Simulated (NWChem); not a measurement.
**HBr (hydrogen bromide) at B3LYP/6-31G(d) (Cartesian functions)**

Wanted: energy and forces of HBr (hydrogen bromide). 

The results are computed with NWChem 7.3.0.

8 further runs of the same task are left out: 8 that didn't finish.

**What was measured.**

From NIST CCCBDB, for the gas: dipole moment 0.83 D.

The results are compared with them further down.

**1. The structure to begin with**

HBr has 2 atoms, charge 0, and is taken as a singlet. As SMILES, `Br`. Geometry: relaxed at PBE0-D4/def2-TZVP.

Bond lengths: Br1–H2 1.420 Å.

**2. Energy and forces at B3LYP/6-31G(d) (Cartesian functions)**

Contents of brh.nw:

```
start brh
memory 2200 mb

geometry noautosym nocenter noautoz
Br   -0.603220    0.217960   -0.305050
H     0.603220   -0.217960    0.305050
end

basis "ao basis"
Br library 6-31G*
H library 6-31G*
end

dft
xc b3lyp
grid xfine
convergence energy 1e-08
iterations 100
mulliken
end

task dft gradient
```

Run with:

```console
$ nwchem brh.nw > brh.out
```

Output:

```text
[...]
          Wavefunction type:  closed shell.
          No. of atoms     :     2
          No. of electrons :    36
[...]
          Charge           :     0
          Spin multiplicity:     1
[...]
          AO basis - number of functions:    37
[...]
              XC Information
              --------------
                         B3LYP Method XC Potential
                     Hartree-Fock (Exact) Exchange  0.200
                        Slater Exchange Functional  0.800 local
                    Becke 1988 Exchange Functional  0.720 non-local
              Lee-Yang-Parr Correlation Functional  0.810
                  VWN I RPA Correlation Functional  0.190 local
[...]
 d= 0,ls=0.0,diis     1  -2574.4580042970 -2.59D+03  1.61D-02  1.31D+00     1.2
[...]
 d= 0,ls=0.0,diis     8  -2574.4817156275 -2.57D-10  2.02D-06  5.91D-09     5.6
         Total DFT energy =    -2574.481715627545
      One electron energy =    -3607.605603562313
           Coulomb energy =     1111.730068689849
    Exchange-Corr. energy =      -91.644931707000
 Nuclear repulsion energy =       13.038750951919
[...]
      Total Density - Mulliken Population Analysis
     ---------------------------------------------
    Atom       Charge   Shell Charges
 -----------   ------   -------------------------------------------------------
    1 Br  35    35.19   2.00  1.99  6.00  1.93  5.99  1.62  3.82  0.36  1.39  7.02  2.95  0.13
    2 H    1     0.81   0.47  0.34
[...]
  wavefunction    = closed shell
                         DFT ENERGY GRADIENTS
    atom               coordinates                        gradient
                 x          y          z           x          y          z
   1 Br     -1.139921   0.411885  -0.576461    0.006630  -0.002396   0.003353
   2 H       1.139921  -0.411885   0.576461   -0.006630   0.002396  -0.003353
[...]
```

Run time: 6.9 s. Hardware: 1 thread of Intel Xeon Platinum 8259CL at 2.50GHz (Skylake/Cascade Lake), shared host; peak memory 0.12 GiB.

**3. What came out**

At B3LYP/6-31G* (Cartesian functions):

| quantity | value |
| --- | --- |
| total energy | -2574.48172 Eh |
| dipole moment | 1.11 D |
| HOMO energy | -8.38 eV |
| LUMO energy | -0.15 eV |
| HOMO–LUMO gap | 8.23 eV |
| largest force on an atom | 0.401 eV/Å |

**Reading.** The largest force is 0.40 eV/Å: the shape isn't a stationary point for this species at this level. The measured dipole moment is 0.83 D (NIST CCCBDB); the computed value is 0.28 D (33 %) too high.
